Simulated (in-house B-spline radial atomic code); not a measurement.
**In⁺: a fraction of an electron removed from 5s**

How does the LDA (VWN5) energy of In⁺ change when part of an electron is removed from 5s?

The numbers are computed with in-house B-spline radial atomic code version 1 (non-relativistic LDA (Slater, VWN5), spin-polarised, spherical fractional occupations, point nucleus, basis-set limit), except any that are marked as measured or tabulated.

**What was measured.**

From NIST Atomic Spectra Database: ionisation energy of In⁺ 18.8704 eV.

How close the calculation comes is told below.

**1. The atom as given**

```
element       : indium (Z = 49)
charge        : +1
electrons     : 48
configuration : [Kr] 4d10 5s2
Hamiltonian   : non-relativistic
nucleus       : point
```

The outer shells:

[Kr] 4d10 5s2
```
[Kr] core
4d [↑↓][↑↓][↑↓][↑↓][↑↓]
5s [↑↓]
```

Where spins are not typed, each open shell is filled with up spins first.

**2. The start, at fraction 0**

Settings, as recorded:

```ini
Z = 49
electrons = 48.0
configuration = [Kr] 4d10 5s2
hamiltonian = nr
method = lda,vwn
spin_polarised = True
```

Main fields of the result record, rounded:

```text
{
  "status": "converged",
  "scf [iteration, energy, orbital gradient]": [
    [1, -5733.0506384, 0.483],
    [2, -5732.68517237, 0.364],
    [3, -5737.09319099, 0.0217],
    [4, -5737.10010208, 0.0079],
    [5, -5737.10139333, 0.00148],
    [6, -5737.10144525, 0.000674],
    [7, -5737.10145972, 0.000195],
    [8, -5737.10146101, 4.76e-06],
    [9, -5737.10146101, 9.29e-08]
  ],
  "energy [hartree]": {"total": -5737.10146101, "kinetic": 5733.75362139, "nuclear": -13641.3171874, "coulomb": 2321.09628009, "xc": -150.634175106},
  "orbitals [hartree, bohr; up spins, the down spins are equal]": [
    ["name", "occ", "eps", "<r>", "<r^2>", "<1/r>", "r_max", "density_at_nucleus", "spin_orbit_zeta"],
    ["1s up", 1.0, -983.9249, 0.031079, 0.0012919, 48.432, 0.020576, 36583.0, "-"],
    ["2s up", 1.0, -144.3543, 0.13444, 0.021229, 11.05, 0.11408, 3796.9, "-"],
    ["2p up", 3.0, -134.905, 0.11467, 0.015993, 11.063, 0.089272, "-", 4.7455],
    ["3s up", 1.0, -27.496401, 0.36232, 0.14989, 3.9641, 0.3283, 721.6, "-"],
    ["3p up", 3.0, -23.621599, 0.35338, 0.14475, 3.888, 0.31459, "-", 0.84909],
    ["3d up", 5.0, -16.415573, 0.32455, 0.12504, 3.7456, 0.25839, "-", 0.11346],
    ["4s up", 1.0, -4.3384707, 0.87847, 0.87436, 1.5661, 0.79586, 143.25, "-"],
    ["4p up", 3.0, -3.0716989, 0.93498, 1.001, 1.4533, 0.82661, "-", 0.14943],
    ["4d up", 5.0, -1.0054369, 1.1684, 1.6353, 1.1489, 0.9255, "-", 0.012779],
    ["5s up", 1.0, -0.53630192, 2.5587, 7.4245, 0.49889, 2.1885, 14.204, "-"]
  ],
  "sum_r [bohr^k]": {"-1": 278.3942, "1": 31.27714, "2": 41.51664},
  "density_at_nucleus [bohr^-3]": 82518.29,
  "spin_density_at_nucleus [bohr^-3]": 0.0,
  "mass_velocity [hartree]": -467.1076,
  "darwin [hartree]": 338.2181
}
```

It took 0.18 s on 1 thread, shared host.

**3. 0.08 electron removed from 5s**

Settings, as recorded:

```ini
Z = 49
electrons = 47.92
configuration = [Kr] 4d10 5s1.92
hamiltonian = nr
method = lda,vwn
spin_polarised = True
```

Results of the run:

```text
{
  "status": "converged",
  "iterations": 9,
  "energy [hartree]": {"total": -5737.0576408, "kinetic": 5733.71168685, "nuclear": -13639.8670041, "coulomb": 2319.71057332, "xc": -150.612896875},
  "orbitals [hartree, bohr; first row names the columns]": [
    ["name", "occ", "eps", "<r>"],
    ["1s up", 1.0, -983.9542, 0.031079],
    ["1s down", 1.0, -983.9541, 0.031079],
    ["2s up", 1.0, -144.3833, 0.13444],
    ["2s down", 1.0, -144.38326, 0.13444],
    ["2p up", 3.0, -134.93402, 0.11467],
    ["2p down", 3.0, -134.93398, 0.11467],
    ["3s up", 1.0, -27.525461, 0.36232],
    ["3s down", 1.0, -27.525381, 0.36232],
    ["3p up", 3.0, -23.650658, 0.35338],
    ["3p down", 3.0, -23.65058, 0.35338],
    ["3d up", 5.0, -16.444607, 0.32455],
    ["3d down", 5.0, -16.444541, 0.32455],
    ["4s up", 1.0, -4.367577, 0.87848],
    ["4s down", 1.0, -4.3674123, 0.87845],
    ["4p up", 3.0, -3.1008184, 0.93498],
    ["4p down", 3.0, -3.1006026, 0.93491],
    ["4d up", 5.0, -1.0344458, 1.1678],
    ["4d down", 5.0, -1.0338839, 1.1672],
    ["5s up", 1.0, -0.56149592, 2.5445],
    ["5s down", 0.92, -0.5592223, 2.5455]
  ],
  "sum_r [bohr^k]": {"-1": 278.3646, "1": 31.03778, "2": 40.72819},
  "energy_minus_base [hartree]": 0.0438202136
}
```

Run time: 0.09 s. Hardware: 1 thread, shared host.

energy_minus_base is the energy less that of the reference run.

**4. 0.24 electron removed from 5s**

Settings, as recorded:

```ini
Z = 49
electrons = 47.76
configuration = [Kr] 4d10 5s1.76
hamiltonian = nr
method = lda,vwn
spin_polarised = True
```

Results of the run:

```text
{
  "status": "converged",
  "iterations": 9,
  "energy [hartree]": {"total": -5736.96447814, "kinetic": 5733.62236218, "nuclear": -13636.9251847, "coulomb": 2316.90857085, "xc": -150.570226436},
  "orbitals [hartree, bohr; first row names the columns]": [
    ["name", "occ", "eps", "<r>"],
    ["1s up", 1.0, -984.01362, 0.031079],
    ["1s down", 1.0, -984.01331, 0.031079],
    ["2s up", 1.0, -144.44208, 0.13444],
    ["2s down", 1.0, -144.44197, 0.13444],
    ["2p up", 3.0, -134.99285, 0.11467],
    ["2p down", 3.0, -134.99271, 0.11467],
    ["3s up", 1.0, -27.58436, 0.36232],
    ["3s down", 1.0, -27.584117, 0.36232],
    ["3p up", 3.0, -23.709557, 0.35338],
    ["3p down", 3.0, -23.709316, 0.35338],
    ["3d up", 5.0, -16.503456, 0.32455],
    ["3d down", 5.0, -16.503252, 0.32455],
    ["4s up", 1.0, -4.4265638, 0.8785],
    ["4s down", 1.0, -4.4260555, 0.87841],
    ["4p up", 3.0, -3.1598299, 0.93498],
    ["4p down", 3.0, -3.1591633, 0.93477],
    ["4d up", 5.0, -1.0932153, 1.1667],
    ["4d down", 5.0, -1.0914805, 1.165],
    ["5s up", 1.0, -0.61247014, 2.5173],
    ["5s down", 0.76, -0.60537464, 2.5199]
  ],
  "sum_r [bohr^k]": {"-1": 278.3046, "1": 30.56637, "2": 39.20228},
  "energy_minus_base [hartree]": 0.136982874
}
```

Wall time 0.09 s (1 thread, shared host).

**5. 0.26 electron removed from 5s**

Settings, as recorded:

```ini
Z = 49
electrons = 47.74
configuration = [Kr] 4d10 5s1.74
hamiltonian = nr
method = lda,vwn
spin_polarised = True
```

Results of the run:

```text
{
  "status": "converged",
  "iterations": 9,
  "energy [hartree]": {"total": -5736.95231271, "kinetic": 5733.61068979, "nuclear": -13636.5536665, "coulomb": 2316.55555113, "xc": -150.564887088},
  "orbitals [hartree, bohr; first row names the columns]": [
    ["name", "occ", "eps", "<r>"],
    ["1s up", 1.0, -984.02112, 0.031079],
    ["1s down", 1.0, -984.02079, 0.031079],
    ["2s up", 1.0, -144.4495, 0.13444],
    ["2s down", 1.0, -144.44938, 0.13444],
    ["2p up", 3.0, -135.00027, 0.11467],
    ["2p down", 3.0, -135.00013, 0.11467],
    ["3s up", 1.0, -27.591794, 0.36232],
    ["3s down", 1.0, -27.59153, 0.36232],
    ["3p up", 3.0, -23.71699, 0.35338],
    ["3p down", 3.0, -23.716729, 0.35338],
    ["3d up", 5.0, -16.510883, 0.32455],
    ["3d down", 5.0, -16.510662, 0.32455],
    ["4s up", 1.0, -4.4340079, 0.8785],
    ["4s down", 1.0, -4.4334554, 0.87841],
    ["4p up", 3.0, -3.167277, 0.93498],
    ["4p down", 3.0, -3.1665522, 0.93475],
    ["4d up", 5.0, -1.1006302, 1.1665],
    ["4d down", 5.0, -1.098744, 1.1647],
    ["5s up", 1.0, -0.61889541, 2.514],
    ["5s down", 0.74, -0.61116911, 2.5168]
  ],
  "sum_r [bohr^k]": {"-1": 278.297, "1": 30.5081, "2": 39.01608},
  "energy_minus_base [hartree]": 0.149148306
}
```

It took 0.09 s on 1 thread, shared host.

**6. 0.5 electron removed from 5s**

Settings, as recorded:

```ini
Z = 49
electrons = 47.5
configuration = [Kr] 4d10 5s1.5
hamiltonian = nr
method = lda,vwn
spin_polarised = True
```

Results of the run:

```text
{
  "status": "converged",
  "iterations": 10,
  "energy [hartree]": {"total": -5736.79725991, "kinetic": 5733.46166745, "nuclear": -13632.0315941, "coulomb": 2312.27352366, "xc": -150.500856963},
  "orbitals [hartree, bohr; first row names the columns]": [
    ["name", "occ", "eps", "<r>"],
    ["1s up", 1.0, -984.11237, 0.031079],
    ["1s down", 1.0, -984.11172, 0.031079],
    ["2s up", 1.0, -144.53972, 0.13444],
    ["2s down", 1.0, -144.53947, 0.13444],
    ["2p up", 3.0, -135.09057, 0.11467],
    ["2p down", 3.0, -135.09028, 0.11467],
    ["3s up", 1.0, -27.682197, 0.36232],
    ["3s down", 1.0, -27.681669, 0.36232],
    ["3p up", 3.0, -23.807391, 0.35338],
    ["3p down", 3.0, -23.806869, 0.35338],
    ["3d up", 5.0, -16.601204, 0.32456],
    ["3d down", 5.0, -16.600762, 0.32455],
    ["4s up", 1.0, -4.5245222, 0.87852],
    ["4s down", 1.0, -4.523416, 0.87833],
    ["4p up", 3.0, -3.2578245, 0.93498],
    ["4p down", 3.0, -3.2563691, 0.93452],
    ["4d up", 5.0, -1.1907593, 1.1647],
    ["4d down", 5.0, -1.1869666, 1.1611],
    ["5s up", 1.0, -0.69688535, 2.4758],
    ["5s down", 0.5, -0.68102145, 2.48]
  ],
  "sum_r [bohr^k]": {"-1": 278.2047, "1": 29.81959, "2": 36.85419},
  "energy_minus_base [hartree]": 0.304201104
}
```

It took 0.1 s on 1 thread, shared host.

**7. 0.59 electron removed from 5s**

Settings, as recorded:

```ini
Z = 49
electrons = 47.41
configuration = [Kr] 4d10 5s1.41
hamiltonian = nr
method = lda,vwn
spin_polarised = True
```

Results of the run:

```text
{
  "status": "converged",
  "iterations": 10,
  "energy [hartree]": {"total": -5736.73478515, "kinetic": 5733.40156034, "nuclear": -13630.3063955, "coulomb": 2310.64698219, "xc": -150.476932169},
  "orbitals [hartree, bohr; first row names the columns]": [
    ["name", "occ", "eps", "<r>"],
    ["1s up", 1.0, -984.14716, 0.031079],
    ["1s down", 1.0, -984.14638, 0.031079],
    ["2s up", 1.0, -144.5741, 0.13444],
    ["2s down", 1.0, -144.5738, 0.13444],
    ["2p up", 3.0, -135.12498, 0.11467],
    ["2p down", 3.0, -135.12463, 0.11467],
    ["3s up", 1.0, -27.716647, 0.36232],
    ["3s down", 1.0, -27.716016, 0.36232],
    ["3p up", 3.0, -23.84184, 0.35338],
    ["3p down", 3.0, -23.841217, 0.35338],
    ["3d up", 5.0, -16.635621, 0.32456],
    ["3d down", 5.0, -16.635093, 0.32455],
    ["4s up", 1.0, -4.5590105, 0.87853],
    ["4s down", 1.0, -4.5576861, 0.8783],
    ["4p up", 3.0, -3.2923244, 0.93497],
    ["4p down", 3.0, -3.2905794, 0.93442],
    ["4d up", 5.0, -1.2250876, 1.164],
    ["4d down", 5.0, -1.2205339, 1.1596],
    ["5s up", 1.0, -0.72653516, 2.4621],
    ["5s down", 0.41, -0.70731065, 2.4665]
  ],
  "sum_r [bohr^k]": {"-1": 278.1695, "1": 29.56624, "2": 36.07586},
  "energy_minus_base [hartree]": 0.366675864
}
```

Wall time 0.1 s (1 thread, shared host).

**8. 0.73 electron removed from 5s**

Settings, as recorded:

```ini
Z = 49
electrons = 47.27
configuration = [Kr] 4d10 5s1.27
hamiltonian = nr
method = lda,vwn
spin_polarised = True
```

Results of the run:

```text
{
  "status": "converged",
  "iterations": 10,
  "energy [hartree]": {"total": -5736.63289795, "kinetic": 5733.3034779, "nuclear": -13627.5920942, "coulomb": 2308.09563129, "xc": -150.439912931},
  "orbitals [hartree, bohr; first row names the columns]": [
    ["name", "occ", "eps", "<r>"],
    ["1s up", 1.0, -984.20188, 0.031079],
    ["1s down", 1.0, -984.20089, 0.031079],
    ["2s up", 1.0, -144.62814, 0.13444],
    ["2s down", 1.0, -144.62776, 0.13444],
    ["2p up", 3.0, -135.17907, 0.11467],
    ["2p down", 3.0, -135.17863, 0.11467],
    ["3s up", 1.0, -27.770805, 0.36232],
    ["3s down", 1.0, -27.770008, 0.36232],
    ["3p up", 3.0, -23.895997, 0.35338],
    ["3p down", 3.0, -23.89521, 0.35337],
    ["3d up", 5.0, -16.689727, 0.32456],
    ["3d down", 5.0, -16.689061, 0.32455],
    ["4s up", 1.0, -4.6132256, 0.87854],
    ["4s down", 1.0, -4.6115503, 0.87825],
    ["4p up", 3.0, -3.3465569, 0.93497],
    ["4p down", 3.0, -3.3443436, 0.93426],
    ["4d up", 5.0, -1.279038, 1.1629],
    ["4d down", 5.0, -1.2732446, 1.1574],
    ["5s up", 1.0, -0.77305993, 2.4413],
    ["5s down", 0.27, -0.74821715, 2.4459]
  ],
  "sum_r [bohr^k]": {"-1": 278.1141, "1": 29.17706, "2": 34.89744},
  "energy_minus_base [hartree]": 0.46856306
}
```

Run time: 0.1 s. Hardware: 1 thread, shared host.

**9. 0.77 electron removed from 5s**

Settings, as recorded:

```ini
Z = 49
electrons = 47.23
configuration = [Kr] 4d10 5s1.23
hamiltonian = nr
method = lda,vwn
spin_polarised = True
```

Results of the run:

```text
{
  "status": "converged",
  "iterations": 10,
  "energy [hartree]": {"total": -5736.60273565, "kinetic": 5733.27443283, "nuclear": -13626.8098912, "coulomb": 2307.36211763, "xc": -150.429394963},
  "orbitals [hartree, bohr; first row names the columns]": [
    ["name", "occ", "eps", "<r>"],
    ["1s up", 1.0, -984.21764, 0.031079],
    ["1s down", 1.0, -984.21659, 0.031079],
    ["2s up", 1.0, -144.6437, 0.13444],
    ["2s down", 1.0, -144.6433, 0.13444],
    ["2p up", 3.0, -135.19464, 0.11467],
    ["2p down", 3.0, -135.19418, 0.11467],
    ["3s up", 1.0, -27.786402, 0.36232],
    ["3s down", 1.0, -27.785557, 0.36232],
    ["3p up", 3.0, -23.911594, 0.35338],
    ["3p down", 3.0, -23.91076, 0.35337],
    ["3d up", 5.0, -16.705308, 0.32456],
    ["3d down", 5.0, -16.704602, 0.32455],
    ["4s up", 1.0, -4.6288391, 0.87854],
    ["4s down", 1.0, -4.6270609, 0.87823],
    ["4p up", 3.0, -3.3621753, 0.93496],
    ["4p down", 3.0, -3.3598241, 0.93421],
    ["4d up", 5.0, -1.2945725, 1.1626],
    ["4d down", 5.0, -1.2884115, 1.1567],
    ["5s up", 1.0, -0.7864363, 2.4355],
    ["5s down", 0.23, -0.75989691, 2.44]
  ],
  "sum_r [bohr^k]": {"-1": 278.0982, "1": 29.06693, "2": 34.56764},
  "energy_minus_base [hartree]": 0.498725357
}
```

Wall time 0.1 s (1 thread, shared host).

**10. 0.92 electron removed from 5s**

Settings, as recorded:

```ini
Z = 49
electrons = 47.08
configuration = [Kr] 4d10 5s1.08
hamiltonian = nr
method = lda,vwn
spin_polarised = True
```

Results of the run:

```text
{
  "status": "converged",
  "iterations": 10,
  "energy [hartree]": {"total": -5736.48546888, "kinetic": 5733.16149603, "nuclear": -13623.8509844, "coulomb": 2304.59428043, "xc": -150.390260971},
  "orbitals [hartree, bohr; first row names the columns]": [
    ["name", "occ", "eps", "<r>"],
    ["1s up", 1.0, -984.27725, 0.031079],
    ["1s down", 1.0, -984.27596, 0.031079],
    ["2s up", 1.0, -144.70253, 0.13444],
    ["2s down", 1.0, -144.70205, 0.13444],
    ["2p up", 3.0, -135.25353, 0.11467],
    ["2p down", 3.0, -135.25297, 0.11467],
    ["3s up", 1.0, -27.845364, 0.36232],
    ["3s down", 1.0, -27.844332, 0.36232],
    ["3p up", 3.0, -23.970555, 0.35338],
    ["3p down", 3.0, -23.969536, 0.35337],
    ["3d up", 5.0, -16.764209, 0.32456],
    ["3d down", 5.0, -16.763349, 0.32455],
    ["4s up", 1.0, -4.6878634, 0.87856],
    ["4s down", 1.0, -4.6856873, 0.87817],
    ["4p up", 3.0, -3.4212178, 0.93495],
    ["4p down", 3.0, -3.4183308, 0.93401],
    ["4d up", 5.0, -1.3532868, 1.1614],
    ["4d down", 5.0, -1.3456904, 1.1541],
    ["5s up", 1.0, -0.83688432, 2.414],
    ["5s down", 0.08, -0.80365103, 2.4186]
  ],
  "sum_r [bohr^k]": {"-1": 278.0378, "1": 28.65794, "2": 33.35668},
  "energy_minus_base [hartree]": 0.615992128
}
```

It took 0.1 s on 1 thread, shared host.

**11. 1 electron removed from 5s**

Settings, as recorded:

```ini
Z = 49
electrons = 47.0
configuration = [Kr] 4d10 5s1
hamiltonian = nr
method = lda,vwn
spin_polarised = True
```

Results of the run:

```text
{
  "status": "converged",
  "iterations": 10,
  "energy [hartree]": {"total": -5736.42024364, "kinetic": 5733.09868951, "nuclear": -13622.2567988, "coulomb": 2303.10749187, "xc": -150.36962624},
  "orbitals [hartree, bohr; first row names the columns]": [
    ["name", "occ", "eps", "<r>"],
    ["1s up", 1.0, -984.30934, 0.031079],
    ["1s down", 1.0, -984.30793, 0.031079],
    ["2s up", 1.0, -144.7342, 0.13444],
    ["2s down", 1.0, -144.73367, 0.13444],
    ["2p up", 3.0, -135.28523, 0.11467],
    ["2p down", 3.0, -135.28461, 0.11467],
    ["3s up", 1.0, -27.877105, 0.36232],
    ["3s down", 1.0, -27.875971, 0.36232],
    ["3p up", 3.0, -24.002296, 0.35338],
    ["3p down", 3.0, -24.001176, 0.35337],
    ["3d up", 5.0, -16.795917, 0.32456],
    ["3d down", 5.0, -16.794972, 0.32455],
    ["4s up", 1.0, -4.7196403, 0.87856],
    ["4s down", 1.0, -4.7172437, 0.87813],
    ["4p up", 3.0, -3.4530044, 0.93495],
    ["4p down", 3.0, -3.4498187, 0.93391],
    ["4d up", 5.0, -1.384889, 1.1607],
    ["4d down", 5.0, -1.3764891, 1.1527],
    ["5s up", 1.0, -0.86394931, 2.4028]
  ],
  "sum_r [bohr^k]": {"-1": 278.0052, "1": 28.44228, "2": 32.72661},
  "energy_minus_base [hartree]": 0.681217366
}
```

It took 0.1 s on 1 thread, shared host.

**12. The energy along the path**

| fraction | energy change (eV) | less the straight line (eV) | level 5s down (eV) | sum of <r²> (bohr²) |
| --- | --- | --- | --- | --- |
| 0 | 0.0000 | 0.0000 | -14.594 | 41.517 |
| 0.08 | 1.1924 | -0.2905 | -15.217 | 40.728 |
| 0.24 | 3.7275 | -0.7214 | -16.473 | 39.202 |
| 0.26 | 4.0585 | -0.7611 | -16.631 | 39.016 |
| 0.5 | 8.2777 | -0.9907 | -18.532 | 36.854 |
| 0.59 | 9.9778 | -0.9590 | -19.247 | 36.076 |
| 0.73 | 12.7503 | -0.7817 | -20.360 | 34.897 |
| 0.77 | 13.5710 | -0.7024 | -20.678 | 34.568 |
| 0.92 | 16.7620 | -0.2919 | -21.868 | 33.357 |
| 1 | 18.5369 | 0.0000 | empty | 32.727 |

From fraction 0 to 1 the energy changes by 18.537 eV. It sags under the straight line by up to 0.99 eV (at 0.5); exact theory is straight between whole electron numbers, so this convex bend is an error (delocalisation) that favours fractional charges. Slater's transition state, the slope from the orbital energy at fraction 0.5 (Janak's theorem), gives 18.532 eV for the whole step. The tabulated ionisation energy is 18.8704 ± 3e-05 eV (measured; NIST Atomic Spectra Database), so the whole step is off by -0.33 eV, and minus the highest level at fraction 0 (14.594 eV) by -4.28 eV. These runs leave out relativity, which matters at this nuclear charge.
